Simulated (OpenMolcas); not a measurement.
# Dy²⁺ among point charges: CASSCF levels and susceptibility

Aim: the splitting of the states of Dy²⁺ in the field of 4 point charges, its lowest levels with spin-orbit coupling and its magnetic susceptibility.

Program: OpenMolcas 26.06. Level of theory: state-averaged CASSCF, spin-orbit coupling by RASSI with atomic mean-field integrals. These are calculated values, not measurements, unless marked.

## (1) Starting point

```
Species                           : Dy²⁺ (dysprosium, Z = 66, 64 electrons)
Basis                             : ANO-RCC-VDZP [7s6p4d2f1g], 68 functions
Scalar Hamiltonian                : DKH2, point nucleus
Inactive shells                   : 1s 2s 2p 3s 3p 3d 4s 4p 4d 5s 5p
Active space                      : 10 electrons in 7 orbitals (4f)
Some configurations of this space : 4f¹⁰
Orbitals                          : optimised for the highest spin of each parity, averaged over all roots
```

The outer shells:

4f10
```
4f [↑↓][↑↓][↑↓][↑ ][↑ ][↑ ][↑ ]
```

The ion sits among 4 point charges of -1 e arranged as a tetrahedron (Td), 2.86 Å from the ion.

The work runs as a chain of OpenMolcas steps in one folder; each step below is one input file. Labels, J, g values, rates, χT and fits are worked out afterwards by a script from the matrices that RASSI stores.

## (2) Basis and integrals

a.inp

```
&GATEWAY
Coord
1

Dy 0.0 0.0 0.0
Basis=ANO-RCC-VDZP
Group=NoSym
NoMove
AngMom=0.0 0.0 0.0
AMFI
XField
4 Angstrom 0
1.651222 1.651222 1.651222 -1.000000
1.651222 -1.651222 -1.651222 -1.000000
-1.651222 1.651222 -1.651222 -1.000000
-1.651222 -1.651222 1.651222 -1.000000
&SEWARD
```

Run with:

```console
$ OMP_NUM_THREADS=1 MOLCAS_MEM=2252 MOLCAS_PROJECT=a pymolcas a.inp > a.log
```

Standard output:

```text
Basis set label: DY.ANO-RCC...7S6P4D2F1G.

      Electronic valence basis set:
      ------------------
      Associated Effective Charge  66.000000 au
      Associated Actual Charge     66.000000 au
      Nuclear Model: Point charge

      Shell  nPrim  nBasis  Cartesian Spherical Contaminant
         s      25       7        X
         p      22       6        X
         d      15       4                 X
         f      11       2                 X
         g       4       1                 X
                  Relativistic Douglas-Kroll-Hess integrals:
                    - DKH order of Hamiltonian: 2
                    - DKH order of Properties : 0
                  Atomic mean-field integrals
```

## (3) CASSCF: quintets, 35 roots

a.inp

```
&RASSCF
FileOrb=start.orb
Symmetry=1
Spin=5
nActEl=10 0 0
Inactive=27
Ras2=7
CIRoot=35 35 1
SDav=35
CIMx=300
Iter=120 100
PrWF=0.3
OrbListing=Nothing
MaxOrb=0
>>> COPY $Project.JobIph JOB001
```

Run with:

```console
$ OMP_NUM_THREADS=1 MOLCAS_MEM=2252 MOLCAS_PROJECT=a pymolcas a.inp > a.log
```

start.orb holds the contracted functions of the basis, ordered by shell, or the orbitals of the step before.

Standard output (excerpt; [...] marks lines left out):

```text
[...]
      Number of active orbitals                  7
[...]
      Spin quantum number                      2.0
[...]
      Active orbitals                            7
[...]
      Number of CSFs                            35
      Number of root(s) required                35
[...]
      Convergence after 13 iterations
[...]
      Natural orbitals and occupation numbers for root  1
      sym 1:   1.496605   1.206793   1.434464   1.496604   1.434465   1.434465   1.496604
      Natural orbitals and occupation numbers for root  2
      sym 1:   1.653286   1.546059   1.337944   1.807723   1.040113   1.426854   1.188022
      Natural orbitals and occupation numbers for root  3
      sym 1:   1.694703   1.205392   1.425456   1.018950   1.564471   1.299803   1.791226
::    RASSCF root number  1 Total energy: -12147.25354483
::    RASSCF root number  2 Total energy: -12147.25352365
::    RASSCF root number  3 Total energy: -12147.25352365
[...]
::    RASSCF root number 27 Total energy: -12147.13601354
::    RASSCF root number 28 Total energy: -12147.13579641
::    RASSCF root number 29 Total energy: -12147.13579641
::    RASSCF root number 30 Total energy: -12147.13579641
```

## (4) Reference wave functions, triplets, 162 roots

a.inp

```
&RASSCF
FileOrb=start.orb
Symmetry=1
Spin=3
nActEl=10 0 0
Inactive=27
Ras2=7
CIRoot=162 162 1
SDav=210
CIMx=300
Iter=120 100
PrWF=0.3
OrbListing=Nothing
MaxOrb=0
CIOnly
>>> COPY $Project.JobIph JOB002
```

Run with:

```console
$ OMP_NUM_THREADS=1 MOLCAS_MEM=2252 MOLCAS_PROJECT=a pymolcas a.inp > a.log
```

Standard output (excerpt; [...] marks lines left out):

```text
[...]
      Number of active orbitals                  7
[...]
      Spin quantum number                      1.0
[...]
      Active orbitals                            7
[...]
      Number of CSFs                           210
      Number of root(s) required               162
[...]
      Natural orbitals and occupation numbers for root  1
      sym 1:   1.438713   1.435812   1.429147   1.406375   1.440909   1.436340   1.412704
      Natural orbitals and occupation numbers for root  2
      sym 1:   1.407011   1.440896   1.429147   1.405032   1.443334   1.437556   1.437024
      Natural orbitals and occupation numbers for root  3
      sym 1:   1.405895   1.443692   1.429146   1.441076   1.409303   1.434704   1.436184
::    RASSCF root number  1 Total energy: -12147.16480085
::    RASSCF root number  2 Total energy: -12147.16480085
::    RASSCF root number  3 Total energy: -12147.16480085
[...]
::    RASSCF root number 27 Total energy: -12147.13055311
::    RASSCF root number 28 Total energy: -12147.13055311
::    RASSCF root number 29 Total energy: -12147.13055311
::    RASSCF root number 30 Total energy: -12147.13054416
```

CIOnly: the orbitals of an earlier block are kept, and only the CI is solved.

## (5) CASSCF: singlets, 162 roots

a.inp

```
&RASSCF
FileOrb=start.orb
Symmetry=1
Spin=1
nActEl=10 0 0
Inactive=27
Ras2=7
CIRoot=162 162 1
SDav=196
CIMx=300
Iter=120 100
PrWF=0.3
OrbListing=Nothing
MaxOrb=0
CIOnly
>>> COPY $Project.JobIph JOB003
```

Standard output (excerpt; [...] marks lines left out):

```text
[...]
      Number of active orbitals                  7
[...]
      Spin quantum number                      0.0
[...]
      Active orbitals                            7
[...]
      Number of CSFs                           196
      Number of root(s) required               162
[...]
      Natural orbitals and occupation numbers for root  1
      sym 1:   1.461362   1.419199   1.358317   1.419199   1.461362   1.461362   1.419199
      Natural orbitals and occupation numbers for root  2
      sym 1:   1.343212   1.683565   1.402665   1.204226   1.574018   1.365931   1.426384
      Natural orbitals and occupation numbers for root  3
      sym 1:   1.224509   1.394277   1.378367   1.825525   1.369068   1.588492   1.219762
::    RASSCF root number  1 Total energy: -12147.11056221
::    RASSCF root number  2 Total energy: -12147.11055826
::    RASSCF root number  3 Total energy: -12147.11055826
[...]
::    RASSCF root number 27 Total energy: -12147.08183372
::    RASSCF root number 28 Total energy: -12147.08177373
::    RASSCF root number 29 Total energy: -12147.08177373
::    RASSCF root number 30 Total energy: -12147.08177373
```

CIOnly: the orbitals of an earlier block are kept, and only the CI is solved.

## (6) State interaction with spin-orbit coupling

a.inp

```
&RASSI
NrOfJobIphs=3 32 106 31
1 2 3 4 5 6 7 8 9 10 11 12 13 14 15 16 17 18 19 20 21 22 23 24 25 26 27
28 29 30 31 32
1 2 3 4 5 6 7 8 9 10 11 12 13 14 15 16 17 18 19 20 21 22 23 24 25 26 27
28 29 30 31 32 33 34 35 36 37 38 39 40 41 42 43 44 45 46 47 48 49 50 51
52 53 54 55 56 57 58 59 60 61 62 63 64 65 66 67 68 69 70 71 72 73 74 75
76 77 78 79 80 81 82 83 84 85 86 87 88 89 90 91 92 93 94 95 96 97 98 99
100 101 102 103 104 105 106
1 2 3 4 5 6 7 8 9 10 11 12 13 14 15 16 17 18 19 20 21 22 23 24 25 26 27
28 29 30 31
IphNames
JOB001
JOB002
JOB003
EJob
SpinOrbit
DIPRint=1.0
SOCoupling=1000.0
Subsets=2
Property=9
'ANGMOM' 1 'ANGMOM' 2 'ANGMOM' 3 'MLTPL  1' 1 'MLTPL  1' 2 'MLTPL  1' 3
'AMFI' 1 'AMFI' 2 'AMFI' 3
SOProperty=3
'ANGMOM' 1 'ANGMOM' 2 'ANGMOM' 3
```

Standard output:

```text
SPIN-FREE ENERGIES:
  (Shifted by EMIN (a.u.) =     -12147.2535448312)

 SF State       Relative EMIN(au)   Rel lowest level(eV)    D:o, cm**(-1)      L_eff

     1             0.0000000000        0.0000000000              0.0000         6.0
     2             0.0000211860        0.0005764996              4.6498         6.0
     3             0.0000211860        0.0005764996              4.6498         6.0
     4             0.0000211860        0.0005764996              4.6498         6.0
     5             0.0000459401        0.0012500933             10.0827         6.0
     6             0.0000459401        0.0012500933             10.0827         6.0
     7             0.0000459401        0.0012500933             10.0827         6.0
     8             0.0001296359        0.0035275720             28.4518         6.0
     9             0.0001599658        0.0043528903             35.1084         6.0
    10             0.0001599658        0.0043528903             35.1084         6.0
    11             0.0001599658        0.0043528903             35.1084         6.0
    12             0.0001693009        0.0046069128             37.1573         6.0
    13             0.0001693009        0.0046069128             37.1573         6.0
    14             0.0747128186        2.0330393639          16397.5683         3.0
    15             0.0748211426        2.0359870117          16421.3427         3.0
    16             0.0748211426        2.0359870117          16421.3427         3.0
    17             0.0748211426        2.0359870117          16421.3427         3.0
    18             0.0748422997        2.0365627259          16425.9861         0.0
    19             0.0749079799        2.0383499735          16440.4013         3.0
    20             0.0749079799        2.0383499735          16440.4013         3.0
    21             0.0749079799        2.0383499735          16440.4013         3.0
    33             0.0887439768        2.4148466290          19477.0516         7.0
    34             0.0887439768        2.4148466290          19477.0516         7.0
    35             0.0887439768        2.4148466290          19477.0516         7.0
    36             0.0887457571        2.4148950748          19477.4423         7.0
    37             0.0887477515        2.4149493451          19477.8800         7.0
    38             0.0887477515        2.4149493451          19477.8800         7.0
    39             0.0887477515        2.4149493451          19477.8800         7.0
    40             0.0887497188        2.4150028782          19478.3118         7.0
    41             0.0887497188        2.4150028782          19478.3118         7.0
    42             0.0887703561        2.4155644474          19482.8412         7.0
    43             0.0887703561        2.4155644474          19482.8412         7.0
    44             0.0887703561        2.4155644474          19482.8412         7.0
    45             0.0887744901        2.4156769395          19483.7485         7.0
    46             0.0887744901        2.4156769395          19483.7485         7.0
    47             0.0887744901        2.4156769395          19483.7485         7.0
    48             0.1134488516        3.0871005196          24899.1449         5.0
    49             0.1134488516        3.0871005196          24899.1449         5.0
    50             0.1134488516        3.0871005196          24899.1449         5.0
    51             0.1134639813        3.0875122192          24902.4655         5.0
Eigenvalues of complex Hamiltonian:
   -----------------------------------
  (Shifted by EMIN (a.u.) =     -12147.2535448312)

 SO State       Relative EMIN(au)   Rel lowest level(eV)    D:o, cm**(-1)     J-value

     1            -0.0300455715        0.0000000000              0.0000         6.6
     2            -0.0300455715        0.0000000000              0.0000         6.6
     3            -0.0300455715        0.0000000000              0.0000         6.1
     4            -0.0300385612        0.0001907604              1.5386         6.9
     5            -0.0300385612        0.0001907604              1.5386         5.9
     6            -0.0300166904        0.0007858954              6.3387         6.8
     7            -0.0300166904        0.0007858954              6.3387         6.3
     8            -0.0300166904        0.0007858954              6.3387         6.2
     9            -0.0299884170        0.0015552543             12.5440         6.1
    10            -0.0299884170        0.0015552543             12.5440         6.3
    11            -0.0299884170        0.0015552543             12.5440         6.9
    12            -0.0299222717        0.0033551581             27.0612         7.3
    13            -0.0299222717        0.0033551581             27.0612         5.5
    14            -0.0299192719        0.0034367891             27.7196         7.7
    15            -0.0299192719        0.0034367891             27.7196         2.4
    16            -0.0299192719        0.0034367891             27.7196         7.7
    17            -0.0299142511        0.0035734096             28.8215         6.4
    18            -0.0107050548        0.5262822716           4244.7528         5.4
    19            -0.0107050548        0.5262822716           4244.7528         5.8
    20            -0.0107050548        0.5262822717           4244.7528         5.6
    21            -0.0106928859        0.5266134022           4247.4235         5.4
    22            -0.0106928859        0.5266134022           4247.4235         5.8
    23            -0.0106849527        0.5268292757           4249.1647         6.1
    24            -0.0106849527        0.5268292758           4249.1647         4.3
    25            -0.0106849527        0.5268292757           4249.1647         6.2
    26            -0.0106701281        0.5272326737           4252.4183         5.6
    27            -0.0106304605        0.5283120859           4261.1243         6.5
    28            -0.0106304605        0.5283120860           4261.1243         5.1
    29            -0.0106304605        0.5283120860           4261.1243         5.2
    30            -0.0106253045        0.5284523862           4262.2559         6.8
    31            -0.0106253045        0.5284523862           4262.2559         4.9
    32            -0.0106253045        0.5284523862           4262.2559         5.0
    33             0.0036144623        0.9159361803           7387.5235         4.8
    34             0.0036217816        0.9161353505           7389.1299         4.9
    35             0.0036217816        0.9161353505           7389.1299         4.9
    36             0.0036217816        0.9161353504           7389.1299         4.7
    37             0.0036298938        0.9163560929           7390.9103         4.5
    38             0.0036298938        0.9163560929           7390.9103         5.5
    39             0.0036298938        0.9163560929           7390.9103         4.4
    40             0.0036632842        0.9172646923           7398.2387         4.8
    41             0.0036713425        0.9174839713           7400.0073         5.7
Weights of the five most important spin-orbit-free states for each spin-orbit state.

 SO State  Total energy (au)           Spin-free states, spin, and weights
 -------------------------------------------------------------------------------------------------------
    1        -0.030046       1 2.0  0.2568    3 2.0  0.1945    4 2.0  0.1708    2 2.0  0.1131    5 2.0  0.0760
    2        -0.030046       1 2.0  0.2568    3 2.0  0.1855    2 2.0  0.1695    4 2.0  0.1234    7 2.0  0.0780
    3        -0.030046       1 2.0  0.2568    2 2.0  0.1958    4 2.0  0.1842    3 2.0  0.0984    6 2.0  0.0782
    4        -0.030039       1 2.0  0.2317    3 2.0  0.1587    2 2.0  0.1343    6 2.0  0.1193    4 2.0  0.1034
    5        -0.030039       1 2.0  0.2317    4 2.0  0.1608    2 2.0  0.1300    5 2.0  0.1141    3 2.0  0.1056
    6        -0.030017       5 2.0  0.1607    7 2.0  0.1440    2 2.0  0.1280    6 2.0  0.1270    4 2.0  0.1178
    7        -0.030017       6 2.0  0.1888    7 2.0  0.1366    3 2.0  0.1247    4 2.0  0.1192    8 2.0  0.1157
    8        -0.030017       5 2.0  0.1647    7 2.0  0.1511    3 2.0  0.1210    2 2.0  0.1160    6 2.0  0.1159
    9        -0.029988       7 2.0  0.1638    5 2.0  0.1536    6 2.0  0.1223    9 2.0  0.0968   12 2.0  0.0790
   10        -0.029988       7 2.0  0.1586    5 2.0  0.1531    6 2.0  0.1280    9 2.0  0.0998   10 2.0  0.0816
   11        -0.029988       6 2.0  0.1894    5 2.0  0.1330    7 2.0  0.1173   11 2.0  0.1043   10 2.0  0.0922
   12        -0.029922       8 2.0  0.2098   11 2.0  0.2032    9 2.0  0.1549   13 2.0  0.1309   12 2.0  0.1309
```

These steps took 1.9 min in all on 1 thread of Arm Neoverse N1, shared host.

Spin-free states, with their symmetry labels:

```tsv
state	degeneracy	E (cm-1)	free-ion L (%)
5A1	1	0	I (100)
5T1	3	5	I (100)
5T2	3	10	I (100)
5A2	1	28	I (100)
5T2	3	35	I (100)
5E	2	37	I (100)
5A2	1	16398	F (100)
5T2	3	16421	F (100)
5A1	1	16426	S (100)
5T1	3	16440	F (100)
triplet	9	19478	K (100)
3T1	3	19483	K (100)
3T2	3	19484	K (100)
3T1	3	24899	H (100)
3E	2	24902	H (100)
3T2	3	24923	H (100)
3T1	3	24930	H (100)
5A1	1	25757	G (100)
5T1	3	25779	G (100)
5E	2	25795	G (100)
5T2	3	25843	G (100)
3T2	3	26994	G (100)
triplet	5	26996	G (100)
3A1	1	26996	G (100)
```

With spin-orbit coupling:

```csv
E (cm-1),Degeneracy,Label,2S+1,J,abs mJ (%)
0.0,3,T2,5,8.00,5 (54)
1.5,2,E,5,8.00,6 (48)
6.3,3,T1,5,8.00,4 (33)
12.5,3,T2,5,8.00,7 (36)
27.1,2,E,5,8.00,2 (48)
27.7,3,T1,5,8.00,1 (49)
28.8,1,A1,5,8.00,0 (52)
4245,3,T1,5,7.00,5 (55)
4247,2,E,5,7.00,4 (50)
4249,3,T2,5,7.00,3 (50)
4252,1,A2,5,7.00,2 (54)
4261,3,T2,5,7.00,7 (32)
4262,3,T1,5,7.00,7 (34)
7388,1,A1,5,6.00,4 (87)
7389,3,T1,5,6.00,4 (33)
7391,3,T2,5,6.00,5 (41)
7398,1,A2,5,6.00,2 (69)
7400,3,T2,5,6.00,1 (54)
7401,2,E,5,6.00,0 (44)
9757,3,T1,5,5.00,3 (57)
9759,2,E,5,5.00,2 (50)
9766,3,T2,5,5.00,2 (33)
9769,3,T1,5,5.00,5 (35)
11600,3,T2,5,4.00,3 (58)
```

The table of states holds 24 of 67 computed; the rest, higher up, is left out.

Powder χT (cm³ K/mol): 11.72 at 2 K, 12.95 at 5 K, 13.49 at 10 K, 13.78 at 20 K, 13.91 at 50 K, 13.94 at 100 K, 13.95 at 150 K, 13.95 at 200 K, 13.96 at 250 K, 13.96 at 300 K.

Stevens parameters of the J = 8 multiplet, 29 cm⁻¹ wide (cm⁻¹): B40 = 6.575e-04, B44 = 3.287e-03, B60 = -7.441e-08, B64 = 1.563e-06.

Orbitals of the lowest block (energies include the constant potential of the surroundings):

```tsv
shell	space	energy (hartree)	mean occupation	⟨r²⟩ (bohr²)
1s	inactive	-1983.5385	2.000	0.000576
2s	inactive	-334.8214	2.000	0.00943
2p	inactive	-297.6360	6.000	0.00764
3s	inactive	-76.2661	2.000	0.0624
3p	inactive	-64.5456	6.000	0.0626
3d	inactive	-49.0978	10.000	0.0527
4s	inactive	-15.7862	2.000	0.318
4p	inactive	-11.8183	6.000	0.359
4d	inactive	-6.2253	10.000	0.436
4f	RAS2		10.000	0.888
5s	inactive	-1.9427	2.000	1.99
5p	inactive	-0.9140	6.000	2.75
```

## (7) Outcome

| quantity | value |
| --- | --- |
| method | CASSCF |
| spin-free ground state | 5A1, 1-fold in its orbital part |
| first state of the same spin within the active space | 5T1 at 4.65 cm⁻¹ |
| lowest level | 3-fold T2 |
| next level | 1.5 cm⁻¹ |
| χT at 300 K | 13.96 cm³ K/mol |
| effective moment at 300 K | 10.57 μB |

In words: The spin-free ground state (5A1) comes to 100 % from free-ion I terms and keeps the highest spin of the shell. The triplets, singlets rest on orbitals optimised for another spin in at least one step, which raises them against the optimised states. Not all states of the active space went into the spin-orbit step. High states of lower spin are left out of the spin-orbit mixing, and CASSCF puts spin-flip levels too high. This is an electrostatic model: the charges have no orbitals.
